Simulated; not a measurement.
# GeH2F (doublet): inputs that go wrong at a displaced geometry (v1)

2 inputs are run for GeH2F (doublet) as typed; the log has to tell whether the result can be used and what must change.

The runs use an electronic-structure code, Gaussian basis; the settings change from run to run.

30 further runs of the same task are left out: 16 for a known fault of the program, 5 that didn't finish, 9 set aside as unsound or not needed.

## (1) What is computed

The geometry is a PBE0/def2-TZVP stationary point (not a proven minimum) with its atoms shifted at random (size 0.040 Å). No spin-orbit coupling is included. 

4 atoms, charge 0, spin multiplicity 2.

Atoms are counted from 1 here; the program's logs count them from 0.

Bond lengths: Ge1–F2 1.756 Å, Ge1–H3 1.522 Å, Ge1–H4 1.501 Å. Angles: F2–Ge1–H3 103.1°, F2–Ge1–H4 105.6°, H3–Ge1–H4 113.5°.

## (2) Input 1

The input, in.yaml:

```yaml
crystal:
  periodic: [false, false, false]
  atoms:
    - {symbol: Ge, position_ang: [-0.033804, 0.003022, 0.346965]}
    - {symbol: F, position_ang: [0.056567, -0.013122, -1.407083]}
    - {symbol: H, position_ang: [0.736381, -1.247958, 0.743486]}
    - {symbol: H, position_ang: [0.633604, 1.277523, 0.773288]}
basis:
  gaussian: {orbitals: cc-pVDZ}
magnetization: {spin_polarized: false, initial_magnetization: 1}
correlation: {active_space: {window: {electrons: 3, orbitals: 3}, states: [{multiplicity: 2, weights: [1, 1]}], root: 2}}
```

Launch:

```console
$ dft run in.yaml --threads 1 --pin off --events-out ev --progress --plain --max-ram 2393MiB
```

Log:

```text
Error: the active space averages no state 2, counted from zero
```

It took 0.03 s on 1 thread of Arm Neoverse V2, shared host.

**Diagnosis.** The run was refused. The root asked for lies beyond the states averaged. Cure: average more states or name a lower root.

## (3) Input 2

The input, in.yaml:

```yaml
crystal:
  periodic: [false, false, false]
  atoms:
    - {symbol: Ge, position_ang: [0.356567, 0.286878, -1.107083]}
    - {symbol: F, position_ang: [0.056567, -0.013122, -1.407083]}
    - {symbol: H, position_ang: [0.736381, -1.247958, 0.743486]}
    - {symbol: H, position_ang: [0.633604, 1.277523, 0.773288]}
basis:
  gaussian: {orbitals: cc-pVDZ, fitting: {mean_field: def2-universal-jkfit}}
magnetization: {spin_polarized: false, initial_magnetization: 1}
correlation: {active_space: {ras: {orbitals: [6, 1, 29], electrons: 13, max_holes: 2, max_particles: 2}, fixed_orbitals: true}}
output: {forces: true}
```

The command is unchanged.

Log:

```text
Functional definition: HF
  name "HF"
  cite "Fock, Z. Phys. 61, 126 (1930) doi:10.1007/BF01340294"
  parent pbe
  exchange = exact_x
  correlation = 0
379 factors; integrals over basis functions are off by at most 5.9e-1 eV
mean field evaluation 1: about -58609.5083 eV, gradient 1.0e2 eV
mean field evaluation 2: about -58612.6991 eV, gradient 7.2e1 eV
mean field evaluation 4: about -58627.9918 eV, gradient 2.5e0 eV
mean field evaluation 8: about -58628.0928 eV, gradient 2.1e-3 eV
mean field evaluation 16: about -58625.8312 eV, gradient 1.2e1 eV
mean field evaluation 32: about -58627.1961 eV, gradient 1.3e1 eV
mean field -58628.09280181 eV, -2154.5426709180 hartree, gradient 2.7e-6 eV, S^2 0.750000; 4 other end points of the search recorded, 0 dependent functions left out
reference -58628.09280181 eV, -2154.5426709180 hartree; 22, 21 occupied and 29, 30 virtual orbitals, 379 factors
state -58633.90225091 eV, -2154.7561642346 hartree
the calculation of the forces begins
Total energy: -58633.90225091 eV, -2154.7561642346 hartree
Atom 0 at     0.356567     0.286878    -1.107083 Å, force  2019.480831  2020.161437  2021.135802 eV/Å
Atom 1 at     0.056567    -0.013122    -1.407083 Å, force -2018.456795 -2020.499783 -2016.861661 eV/Å
Atom 2 at     0.736381    -1.247958     0.743486 Å, force    -0.723524     1.032907    -2.348473 eV/Å
Atom 3 at     0.633604     1.277523     0.773288 Å, force    -0.300512    -0.694560    -1.925667 eV/Å
Dipole moment:    -0.347683    -0.185392    -1.260915 e Å
```

Wall time 4.8 s (1 thread of Arm Neoverse V2, shared host).

Diagnosis: The run converged, which proves nothing about the input. One atom lies on top of another. The shortest distance is 0.52 Å, against 1.50 Å in the geometry of step 1. Its energy belongs to another geometry. Cure: restore its position.

## (4) Summary

| input | level | ended | cause | time |
| --- | --- | --- | --- | --- |
| 1 | CASSCF(3,3)/cc-pVDZ | refused | the root asked for lies beyond the states averaged | 0.03 s |
| 2 | CISD/cc-pVDZ | converged | one atom lies on top of another | 4.8 s |

1 refused, 1 converged. The input that converges on a wrong geometry or spin is the dangerous one: no error points at it, so geometry and ⟨S²⟩ have to be checked.
